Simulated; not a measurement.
# WS2: interstitial F, part 2 of 3

What does interstitial F do to the electrons of WS2 (P-6m2 host)? The defect is relaxed in a supercell and its densities are compared with the perfect crystal's.

DFT PBE, scalar-relativistic, plane waves, PAW. The steps go on from the part before.

## (3) Relaxing the defect cell

Atoms within 3.2 Å of the site are nudged at random by about 0.03 Å, and the nearest get small starting moments, so that symmetry and spin can break.

Changes to input.yaml since step 2:

```diff
@@ -8,4 +8,4 @@
     - { symbol: W, position: [0.916667, 0.416666, 0.0] }
-    - { symbol: W, position: [0.916667, 0.166666, 0.0] }
-    - { symbol: W, position: [0.166667, 0.916666, 0.0] }
+    - { symbol: W, position: [0.9122545595, 0.1634335796, 0.0013860231], spin: 0.5 }
+    - { symbol: W, position: [0.1684010298, 0.9180913875, 1.13438e-05], spin: 0.5 }
     - { symbol: W, position: [0.416667, 0.916666, 0.0] }
@@ -18,3 +18,3 @@
     - { symbol: W, position: [0.416667, 0.416666, 0.0] }
-    - { symbol: W, position: [0.166667, 0.166666, 0.0] }
+    - { symbol: W, position: [0.1671696159, 0.16953964, -0.00177728], spin: 0.5 }
     - { symbol: W, position: [0.416667, 0.166666, 0.0] }
@@ -28,3 +28,3 @@
     - { symbol: S, position: [0.810333, 0.083334, 0.092] }
-    - { symbol: S, position: [0.060333, 0.083334, 0.092] }
+    - { symbol: S, position: [0.0610598895, 0.0798531196, 0.0907454313], spin: 0.5 }
     - { symbol: S, position: [0.560333, 0.833334, 0.092] }
@@ -41,3 +41,3 @@
     - { symbol: S, position: [0.856333, 0.333334, 0.908] }
-    - { symbol: S, position: [0.106333, 0.083334, 0.908] }
+    - { symbol: S, position: [0.1108995526, 0.0805537132, 0.9080954158], spin: 0.5 }
     - { symbol: S, position: [0.356333, 0.083334, 0.908] }
@@ -54,2 +54,5 @@
     - { symbol: S, position: [0.106333, 0.833334, 0.908] }
+    - { symbol: F, position: [0.0842290761, 0.0856359226, -0.0018027143], spin: 0.5 }
+magnetization:
+  spin_polarized: true
 basis:
@@ -67,5 +70,10 @@
   stress: false
-  eigenvalues: true
+  eigenvalues: false
   bader: false
-  write_density: true
+  write_density: false
   volumetric_format: npy
+  populations: true
+relax:
+  adjacent_minimum: "off"
+  max_steps: 30
+  f_tol: 0.05
```

Launch:

```console
$ dft run input.yaml --threads 4 --pin off --max-ram 10240MiB --backend cpu --events-out ev --progress --plain --runs-dir out
```

Standard output:

```text
settings of this run that can trade accuracy for cost: output.eigenvalues: false. Do not mix this run's numbers with those of runs without the same settings; the input reference describes each key
Warning: RAYON_NUM_THREADS=4 ignored (pool sized by the plan → 4); use --threads N
Engine: dft, aarch64-unknown-linux-gnu
Pseudopotentials: kind: paw
Pseudopotential: W, paw, valence charge 14, recommended cutoff 420 eV (normal), W.paw
Pseudopotential: S, paw, valence charge 6, recommended cutoff 420 eV (normal), S.paw
Pseudopotential: F, paw, valence charge 7, recommended cutoff 420 eV (normal), F.paw
Functional definition: PBE
  parameter kappa = 0.804
  parameter beta = 0.06672455060314922
  exchange = pbe_x(kappa = kappa, mu = beta*pi^2/3)
  correlation = pbe_c(beta = beta)
Crystal: 49 atoms, lattice volume = 2380.396 Å³
Basis set: ecut = 420 eV, 46563 PW (Γ), exchange–correlation on 180×180×240 points (8 copies of the dense FFT grid, shifted against one another)
Bands: 262, of which v1, the nominal top of the filled ones, is band 212 counted from 1 (211 counted from 0)
Symmetry: 1 space group operations
Space group: P1 (ITA 1), of the structure as read, at distance tolerance 1.3e-4 Å
Magnetic group: BNS 1.1 (UNI 1), of the structure as read, at distance tolerance 1.3e-4 Å
k-points: 1
Non-local potential: W, projectors of the file, l = 0: 3, l = 1: 2, l = 2: 2, l = 3: 1
Non-local potential: S, projectors of the file, l = 0: 2, l = 1: 2, l = 2: 2
Non-local potential: F, projectors of the file, l = 0: 2, l = 1: 2, l = 2: 1
PAW form: soft (Blöchl's): semilocal exchange-correlation on the pseudo side does not see the compensation charge
PAW one-centre angular grid: W, 590 points (default); XC on 64 Gauss nodes
PAW one-centre angular grid: S, 110 points (default); XC on 64 Gauss nodes
PAW one-centre angular grid: F, 110 points (default); XC on 64 Gauss nodes
Initial density: superposition of atomic densities (neutral atoms: chi_scale 0, normalization atom)
Starting moments: Σ|m| = 3 μB on 6 of 49 sites
Initial wavefunctions: pseudopotential atomic-orbital guess
Functional: x = pbe(κ = 0.804, μ = 0.2195149727645171), c = pbe(β = 0.06672455060314922)
SCF iter   1: F=—  HF=-195852.983801 eV  |F-HF|=—  |Δ(HF+E_count)|=         —  Δρ=1.52e-2 (↑1.52e-2 ↓1.49e-2)  dr2=2.58e1  dr2_m=2.95e-1  M=1.000 μB ∫|m|=1.610 μB  β_m=0.30  ethr=3.10e-3  ⟨swp⟩=8.0  Hψ=2561  notcnv=0
Mixer restart at iter 1: flushing history
preconditioner: auto → Resta (q_TF=auto, 2.046 Å⁻¹)  ε∞=3.2  [insulator: Δε(μ)=0.439 eV  Ē_g=8.815 eV  σ=0.050 eV  W_gap=1.00  n_scr=334 (ndim 8)  ℏωp=13.0 eV  f_vac=0.601  D(μ)=0.00/eV (n_scr^D=0)  ε∞_Penn≈3.2  vacuum switching on, ρ_ref=5.6e-3 e/Å³]
spin=Collinear: Resta preconditioning applied to the charge; magnetization (m = ρ↑ − ρ↓) channel mixes plain (no charge-response kernel on spin).
SCF iter   2: F=—  HF=-195849.131681 eV  |F-HF|=—  |Δ(HF+E_count)|=    3.85e0  Δρ=9.71e-3 (↑9.35e-3 ↓9.71e-3)  dr2=8.26e0  dr2_m=1.45e-1  M=1.000 μB ∫|m|=1.545 μB  β_m=0.46  ethr=3.10e-3  ⟨swp⟩=3.0  Hψ=790  notcnv=0  defer=90
SCF iter   3: F=—  HF=-195849.982564 eV  |F-HF|=—  |Δ(HF+E_count)|=   8.51e-1  Δρ=3.86e-3 (↑3.71e-3 ↓3.86e-3)  dr2=1.18e0  dr2_m=3.08e-2  M=1.000 μB ∫|m|=1.374 μB  β_m=0.52  ethr=1.95e-3  ⟨swp⟩=2.0  Hψ=868  notcnv=0  defer=92
SCF iter   4: F=—  HF=-195850.489841 eV  |F-HF|=—  |Δ(HF+E_count)|=   5.07e-1  Δρ=1.81e-3 (↑1.76e-3 ↓1.81e-3)  dr2=6.83e-1  dr2_m=5.80e-3  M=1.000 μB ∫|m|=1.295 μB  β_m=0.49  ethr=2.79e-4  ⟨swp⟩=3.0  Hψ=766  notcnv=0  defer=92
SCF iter   5: F=—  HF=-195850.485892 eV  |F-HF|=—  |Δ(HF+E_count)|=   3.95e-3  Δρ=8.07e-4 (↑7.72e-4 ↓8.07e-4)  dr2=1.06e-1  dr2_m=1.91e-3  M=1.000 μB ∫|m|=1.260 μB  β_m=0.51  ethr=1.62e-4  ⟨swp⟩=3.5  Hψ=818  notcnv=0  defer=92
SCF iter   6: F=—  HF=-195850.488459 eV  |F-HF|=—  |Δ(HF+E_count)|=         —  Δρ=3.34e-4 (↑2.85e-4 ↓3.34e-4)  dr2=1.14e-2  dr2_m=6.41e-4  M=1.000 μB ∫|m|=1.207 μB  β_m=0.51  ethr=2.50e-5  ⟨swp⟩=2.0  Hψ=860  notcnv=0  defer=92
SCF iter   7: F=—  HF=-195850.489137 eV  |F-HF|=—  |Δ(HF+E_count)|=   6.79e-4  Δρ=1.93e-4 (↑1.93e-4 ↓1.55e-4)  dr2=4.01e-3  dr2_m=1.77e-4  M=1.000 μB ∫|m|=1.196 μB  β_m=0.52  ethr=2.70e-6  ⟨swp⟩=2.0  Hψ=818  notcnv=0  defer=92
SCF iter   8: F=—  HF=-195850.489937 eV  |F-HF|=—  |Δ(HF+E_count)|=   8.00e-4  Δρ=1.08e-4 (↑1.08e-4 ↓1.02e-4)  dr2=1.06e-3  dr2_m=9.11e-5  M=1.000 μB ∫|m|=1.189 μB  β_m=0.65  ethr=9.49e-7  ⟨swp⟩=2.0  Hψ=720  notcnv=0  defer=92
SCF iter   9: F=—  HF=-195850.490517 eV  |F-HF|=—  |Δ(HF+E_count)|=   5.80e-4  Δρ=8.00e-5 (↑6.07e-5 ↓8.00e-5)  dr2=1.22e-3  dr2_m=2.52e-5  M=1.000 μB ∫|m|=1.183 μB  β_m=0.49  ethr=2.51e-7  ⟨swp⟩=2.0  Hψ=818  notcnv=0  defer=92
SCF iter  10: F=—  HF=-195850.490458 eV  |F-HF|=—  |Δ(HF+E_count)|=   5.95e-5  Δρ=2.24e-5 (↑1.64e-5 ↓2.24e-5)  dr2=3.82e-5  dr2_m=3.81e-6  M=1.000 μB ∫|m|=1.179 μB  β_m=0.64  ethr=2.51e-7  ⟨swp⟩=2.0  Hψ=732  notcnv=0  defer=92
SCF iter  11: F=—  HF=-195850.490464 eV  |F-HF|=—  |Δ(HF+E_count)|=   6.06e-6  Δρ=1.07e-5 (↑9.88e-6 ↓1.07e-5)  dr2=2.35e-5  dr2_m=6.05e-7  M=1.000 μB ∫|m|=1.178 μB  β_m=0.56  ethr=9.03e-9  ⟨swp⟩=3.0  Hψ=969  notcnv=0  defer=92
SCF iter  12: F=-195850.490460 eV  HF=-195850.490463 eV  |F-HF|=2.86e-6  |Δ(HF+E_count)|=   1.10e-6  Δρ=4.94e-6 (↑4.37e-6 ↓4.94e-6)  dr2=3.90e-6  dr2_m=1.49e-7  M=1.000 μB ∫|m|=1.177 μB  ethr=5.56e-9  ⟨swp⟩=1.5  Hψ=1350  notcnv=0
SCF 1 converged in 12 iterations: F = -195850.490460 eV  dr2 = 3.90e-6
relax step   1: F+E_penalty+E_count = -195850.49045987 eV  Δ(F+E_penalty+E_count) = +0.000e0 eV  max|allowed force component| = 1.960e1 eV/Å  Δτ_max = 0.0000 Å  (12 SCF iters, dr2 threshold 6.25e-5 eV, accepted)
[... from here on, the SCF cycles and remarks between the steps are left out, and one step in 5 is shown ...]
relax step   2: F+E_penalty+E_count = -195857.42453447 eV  Δ(F+E_penalty+E_count) = -6.934e0 eV  max|allowed force component| = 9.537e0 eV/Å  Δτ_max = 0.1806 Å  (9 SCF iters, dr2 threshold 1.00e-4 eV, accepted)
relax step   5: F+E_penalty+E_count = -195862.38997786 eV  Δ(F+E_penalty+E_count) = -9.837e-1 eV  max|allowed force component| = 2.221e0 eV/Å  Δτ_max = 0.1953 Å  (9 SCF iters, dr2 threshold 1.00e-4 eV, accepted)
relax step  10: F+E_penalty+E_count = -195866.43724057 eV  Δ(F+E_penalty+E_count) = -3.613e-1 eV  max|allowed force component| = 9.576e-1 eV/Å  Δτ_max = 0.1948 Å  (10 SCF iters, dr2 threshold 1.00e-4 eV, accepted)
relax step  15: F+E_penalty+E_count = -195866.94439656 eV  Δ(F+E_penalty+E_count) = -4.520e-2 eV  max|allowed force component| = 1.831e-1 eV/Å  Δτ_max = 0.1961 Å  (18 SCF iters, dr2 threshold 6.72e-6 eV, accepted)
relax step  20: F+E_penalty+E_count = -195867.53183505 eV  Δ(F+E_penalty+E_count) = -2.059e-1 eV  max|allowed force component| = 4.962e-1 eV/Å  Δτ_max = 0.1947 Å  (10 SCF iters, dr2 threshold 1.00e-4 eV, accepted)
relax step  25: F+E_penalty+E_count = -195868.03608015 eV  Δ(F+E_penalty+E_count) = -1.159e-1 eV  max|allowed force component| = 3.168e-1 eV/Å  Δτ_max = 0.1958 Å  (9 SCF iters, dr2 threshold 1.21e-5 eV, accepted)
relax step  30: F+E_penalty+E_count = -195868.14239801 eV  Δ(F+E_penalty+E_count) = -1.218e-3 eV  max|allowed force component| = 1.277e-2 eV/Å  Δτ_max = 0.0088 Å  (8 SCF iters, accepted)
SCF converged after 8 iterations
Magnetization: 1.0000 μB (212.0000 up, 211.0000 down)
Absolute magnetization: 1.2299 μB (∫|ρ↑−ρ↓|, with the PAW one-centre terms)
Spin contamination: 0.0058 ħ² per cell (⟨S²⟩ above its minimum at these occupations)
Per-site moments (μB) at R_I (Å): [(0.0006340943216314416, 0.996124585121132), (-0.009575153255332222, 0.9914761445443506), (0.03758089860276311, 0.89452384021904), (0.027802543947479635, 0.8936420717216461), (-0.006849433303821417, 0.9947294863767286), (-0.0004376252489637304, 0.9966221820348187), (0.001563524319234969, 0.9961559010056709), (0.0002582008306638967, 0.9959105688278793), (0.011750195300958876, 0.9950983803655985), (0.0018939513059675948, 0.996550762840428), (0.008637562458290674, 0.9956404154599602), (0.003334540798254802, 0.9954117798810967), (0.3847518694641093, 0.9810062502403022), (0.00016905704942950738, 0.9950486804753654), (-0.0015575225094995422, 0.995760484214218), (0.0011410421296040652, 0.9956272370171981), (-0.00017932010956410463, 0.9967496291858678), (-0.0003007088600162334, 0.9956272370171981), (0.009854551139205728, 0.9810062502403022), (0.007131366481307944, 0.9838368533328605), (-2.891488014811608e-5, 0.9954211669927282), (0.00400192245674731, 0.9892783415214811), (0.001240038456754059, 0.9820408022749355), (-0.00028961995335012553, 0.9973811130781052), (1.4449748923098731e-5, 0.9974764164591851), (0.0014056573133718923, 0.9893932730673876), (0.0008037473447320054, 0.9958342501105418), (0.0014151419318383072, 0.9950983803655985), (0.0013190837537586785, 0.9969634935175877), (0.0002478420940911924, 0.996300057469422), (0.0012978542971326479, 0.993681949784319), (-0.0003052262168699166, 0.9925775701770978), (-0.0007603253274538013, 0.9978236393501326), (0.0006680797167172272, 0.9970539739095062), (0.009524304882516767, 0.9954345414763504), (0.017443072567823074, 0.8073886064284962), (0.003351535156146028, 0.8073886064284962), (0.0017763909292985945, 0.9950486804753654), (0.0006486878846438581, 0.9933667874761314), (0.013409467928560686, 0.9955869647146076), (0.0004595293155264292, 0.9972344416118772), (-0.00022814024981472017, 0.9972918333708388), (0.002780397829215624, 0.996550762840428), (2.8079031826828716e-5, 0.9961943881710417), (0.0011112441904074701, 0.9897643679217494), (0.0005005278786691189, 0.9954117798810967), (0.0006346877713333216, 0.996124585121132), (0.00013743095398905547, 0.9945308456690585), (0.056294572723030484, 0.8936420717216461)]
Free energy (F): -195868.142398 eV
Harris-Foulkes:  -195868.142398 eV  (|F-HF|=2.86e-8)
Internal energy: -195868.142398 eV  (E = F + TS)
E sigma→0 (E₀):  -195868.142398 eV
Fermi energy:    1.479995 eV
--- Per-component energies (eV) ---
  E_band       = -7541.833501
  E_kinetic    = 10846.587319
  E_local      = -200596.008471  (includes V_loc(G=0)·N_el)
  E_nonlocal   = 990.964081
  E_hartree    = 95086.075814
  E_xc         = -7463.906761
  E_vxc        = -6728.666301  (∫ρ·V_xc dr)
  E_paw        = -156409.780592  (= ΣΔE_a)
  E_vpaw       = -2226.870445  (= ΣTr[D̂ρ^β])
  E_aug_tail   = 0.001090  (compensation charges beyond the density's cutoff)
  E_ewald      = 61677.925122
  E_smearing   = -0.000000  (= −TS)
  E_closure    = -0.000000  (closes the sum)
  Σ components = -195868.142398   (vs F -195868.142398, Δ=0.00e0)
--- Forces (eV/Å), atoms counted from 1 ---
  atom   1  W     -0.00366724    -0.00110703     0.00052878
  atom   2  W     -0.00144942    -0.00019668     0.00002357
  atom   3  W      0.00897117    -0.00699331    -0.00153861
  atom   4  W     -0.01087297     0.01276950    -0.00468453
  atom   5  W      0.00283508     0.00494764    -0.00097855
  atom   6  W      0.00150623     0.00189345    -0.00016633
  atom   7  W     -0.00811989    -0.00807860     0.00038664
  atom   8  W     -0.00012852    -0.00275339    -0.00008784
  atom   9  W     -0.00083960    -0.00024362    -0.00072236
  atom  10  W     -0.00072070    -0.00168893    -0.00025371
  atom  11  W      0.00146133     0.00430357     0.00086165
  atom  12  W     -0.00258092    -0.00410128    -0.00017772
  atom  13  W     -0.00148621    -0.00535756     0.00510355
  atom  14  W      0.00207580    -0.00260608    -0.00474367
  atom  15  W      0.00060484    -0.00062193    -0.00008285
  atom  16  W      0.00183666     0.00131944     0.00015204
  atom  17  S     -0.00041874    -0.00181441    -0.00102833
  atom  18  S     -0.00076241    -0.00148386     0.00164620
  atom  19  S      0.00025700    -0.00067440    -0.00058934
  atom  20  S     -0.00064547     0.00218457    -0.00075198
  atom  21  S     -0.00120493     0.00125752     0.00057223
  atom  22  S      0.00257311     0.00001126     0.00279392
  atom  23  S      0.00176980    -0.00063605     0.00059137
  atom  24  S     -0.00163920    -0.00003361    -0.00116781
  atom  25  S     -0.00224747    -0.00205227    -0.00333883
  atom  26  S      0.00101686     0.00175414     0.00372666
  atom  27  S      0.00278196     0.00301377     0.00076058
  atom  28  S      0.00212739     0.00098749    -0.00072397
  atom  29  S     -0.00000068     0.00087018    -0.00018034
  atom  30  S      0.00290674     0.00285468     0.00104571
  atom  31  S      0.00280224    -0.00071128    -0.00374976
  atom  32  S     -0.00020098     0.00621577    -0.00333596
  atom  33  S      0.00146795     0.00044821     0.00033073
  atom  34  S     -0.00014119    -0.00120747     0.00085239
  atom  35  S      0.00257338    -0.00171621     0.00457323
  atom  36  S     -0.00052183    -0.00266066    -0.00093910
  atom  37  S     -0.00182337     0.00838542     0.00212023
  atom  38  S     -0.00147023     0.00085217    -0.00082476
  atom  39  S     -0.00019604    -0.00153578     0.00141821
  atom  40  S     -0.00121333     0.00505967     0.00418243
  atom  41  S     -0.00116592    -0.00176866     0.00191198
  atom  42  S     -0.00244183    -0.00287678     0.00302400
  atom  43  S     -0.00121571    -0.00064813    -0.00105744
  atom  44  S      0.00105768     0.00325680    -0.00014218
  atom  45  S      0.00228242    -0.00365009    -0.00061317
  atom  46  S      0.00087024     0.00059848     0.00022468
  atom  47  S      0.00225987     0.00170563    -0.00074938
  atom  48  S     -0.00334952    -0.00085686    -0.00174697
  atom  49  F      0.00447098    -0.00661540    -0.00236602
  max |Σ_I F_I| component: 8.93e-5 eV/Å
--- Relaxed structure (30 steps of the walk, 30 accepted, 0 SCFs on fresh bases) ---
  F+E_penalty+E_count = -195868.14239801 eV   max|allowed force component| = 1.277e-2 eV/Å
  atoms:
    - { symbol: W, position: [0.6624920156248411, 0.41577441009538907, 0.001804504774274888] }
    - { symbol: W, position: [0.9126176987402931, 0.4147187980144868, 0.004626751067950586] }
    - { symbol: W, position: [0.9127043298578753, 0.16427262527118736, 0.0031275983074587465] }
    - { symbol: W, position: [0.15905288904494816, 0.9179407759349113, 0.0033550856919950488] }
    - { symbol: W, position: [0.4093550482807598, 0.9163344268950353, 0.005395720633236897] }
    - { symbol: W, position: [0.6606301526818427, 0.9170582814558179, 0.0036754570546663466] }
    - { symbol: W, position: [0.911400676490586, 0.9170570280727011, 0.003415491780685618] }
    - { symbol: W, position: [0.4101907135822427, 0.6680757691958892, 0.0018160268274074588] }
    - { symbol: W, position: [0.6608765117623042, 0.666812967208263, 0.003021271119624346] }
    - { symbol: W, position: [0.9113102463104931, 0.6664689003583222, 0.0034901754019067205] }
    - { symbol: W, position: [0.16071146786200066, 0.41722254260146174, 0.004807404840682873] }
    - { symbol: W, position: [0.4113025286213202, 0.4169420551241485, 0.0026287966357862987] }
    - { symbol: W, position: [0.16051615848009707, 0.17183592880942045, 0.012372381572422526] }
    - { symbol: W, position: [0.41247081320977336, 0.16758138286668867, 0.005132842519302472] }
    - { symbol: W, position: [0.6615790290081905, 0.16615825909831705, 0.0027777152733650208] }
    - { symbol: W, position: [0.16108165085756687, 0.6668115801850456, 0.0026790864252689106] }
    - { symbol: S, position: [0.8040300679174757, 0.5832715213032267, 0.09580294954154231] }
    - { symbol: S, position: [0.05450887187504341, 0.5850081949144083, 0.09624016869549222] }
    - { symbol: S, position: [0.05208513661648025, 0.3389589219124246, 0.10101914974457324] }
    - { symbol: S, position: [0.3083124792564353, 0.08279355124229981, 0.09961828503663754] }
    - { symbol: S, position: [0.5569585853709306, 0.08288085833733866, 0.0968083688825146] }
    - { symbol: S, position: [0.8047900049087764, 0.08471804075731648, 0.09579794512016539] }
    - { symbol: S, position: [0.05455791789580397, 0.08344927995704693, 0.09598822835482475] }
    - { symbol: S, position: [0.5552293460531742, 0.8323750885841561, 0.09653612485824042] }
    - { symbol: S, position: [0.8048262128154543, 0.8333842199295178, 0.09600106834338676] }
    - { symbol: S, position: [0.05596152977849157, 0.8332496080637881, 0.09577031221704697] }
    - { symbol: S, position: [0.3053398921800235, 0.5838385465184757, 0.09479072721688202] }
    - { symbol: S, position: [0.5542373884447002, 0.5829683581788621, 0.09445966793068587] }
    - { symbol: S, position: [0.3049764197050578, 0.3353624466751999, 0.0969746350040567] }
    - { symbol: S, position: [0.5554212679517673, 0.33371294677271, 0.0948468886628467] }
    - { symbol: S, position: [0.8048178012550915, 0.330478069138993, 0.09533460986415518] }
    - { symbol: S, position: [0.3011618364903752, 0.8329031548153443, 0.09601747948448859] }
    - { symbol: S, position: [0.6012475346842049, 0.583641636203857, 0.9098164077531541] }
    - { symbol: S, position: [0.8517706796766945, 0.5816791390678356, 0.911409249857726] }
    - { symbol: S, position: [0.8552449440439203, 0.3304245224113349, 0.9105033683200088] }
    - { symbol: S, position: [0.373413886593766, 0.08773686611679032, 0.8002169714484515] }
    - { symbol: S, position: [0.34454434524418187, 0.08601775032362363, 0.9156810598494941] }
    - { symbol: S, position: [0.5998497463738629, 0.08333651046738416, 0.9108374366851931] }
    - { symbol: S, position: [0.8516317051986297, 0.08300322701200724, 0.9104587026243268] }
    - { symbol: S, position: [0.3480507521402192, 0.8378306652385922, 0.9104061072485558] }
    - { symbol: S, position: [0.5983193625741914, 0.8349066620781755, 0.9114778269340198] }
    - { symbol: S, position: [0.8506762180483974, 0.833440446382196, 0.9110631402740618] }
    - { symbol: S, position: [0.100865087304915, 0.5822265388278809, 0.9107759041282746] }
    - { symbol: S, position: [0.3506698126394894, 0.5835319626906049, 0.9097234805400775] }
    - { symbol: S, position: [0.1026286332405425, 0.3278623997524254, 0.913773752608132] }
    - { symbol: S, position: [0.3503239864339695, 0.3326725203183145, 0.9114470072353449] }
    - { symbol: S, position: [0.6013847632000091, 0.3327368768902551, 0.9097747091140063] }
    - { symbol: S, position: [0.10069350609692324, 0.8338620070733945, 0.9105310634424428] }
    - { symbol: F, position: [0.08385307097586614, 0.06845709335713715, -0.07737088724684446] }
--- Löwdin populations: 49 sites ---
  site symbol       q [e]    m [muB]
     0      W     13.5225     0.0011
     1      W     13.5308    -0.0174
     2      W     13.3943     0.0764
     3      W     13.3929     0.0573
     4      W     13.5690    -0.0143
     5      W     13.5251    -0.0008
     6      W     13.5362     0.0019
     7      W     13.5226     0.0005
     8      W     13.5248     0.0194
     9      W     13.5258     0.0025
    10      W     13.5318     0.0117
    11      W     13.5278     0.0050
    12      W     13.5563     0.6295
    13      W     13.5699     0.0005
    14      W     13.5263    -0.0026
    15      W     13.5289     0.0020
    16      S      6.1175    -0.0008
    17      S      6.1120    -0.0003
    18      S      6.1117     0.0186
    19      S      6.1159     0.0124
    20      S      6.1141     0.0003
    21      S      6.0968     0.0093
    22      S      6.1193    -0.0035
    23      S      6.1227    -0.0012
    24      S      6.1206    -0.0002
    25      S      6.0982     0.0041
    26      S      6.1113     0.0019
    27      S      6.1194     0.0030
    28      S      6.1195     0.0025
    29      S      6.1157     0.0005
    30      S      6.1048     0.0022
    31      S      6.1033    -0.0004
    32      S      6.1152    -0.0012
    33      S      6.1142     0.0000
    34      S      6.1226     0.0156
    35      S      6.3152     0.0352
    36      S      5.6797     0.0083
    37      S      6.0990     0.0024
    38      S      6.1012     0.0012
    39      S      6.1112     0.0210
    40      S      6.1056     0.0005
    41      S      6.1149    -0.0004
    42      S      6.1134     0.0050
    43      S      6.1118    -0.0000
    44      S      6.0999     0.0024
    45      S      6.1013     0.0007
    46      S      6.1144     0.0009
    47      S      6.1024    -0.0002
    48      F      7.4311     0.0508
  spilling = 0.009360 (of n_electrons = 423.000000)
settings of this run that can trade accuracy for cost: output.eigenvalues: false. Do not mix this run's numbers with those of runs without the same settings; the input reference describes each key
```

Run time: 31 min. Hardware: 4 threads of Arm Neoverse V1, shared host; peak memory 4.2 GiB.

```tsv
step	energy from step 1 (eV)	largest force component (eV/Å)
1	0.000	19.597
3	-9.729	4.369
5	-11.900	2.221
7	-14.012	1.789
9	-15.585	1.369
11	-16.179	0.577
13	-16.375	0.141
15	-16.454	0.183
17	-16.568	0.355
19	-16.835	0.796
21	-17.155	0.868
23	-17.331	0.264
25	-17.546	0.317
27	-17.648	0.132
29	-17.651	0.121
```

(Part 2 of 3 ends here.)
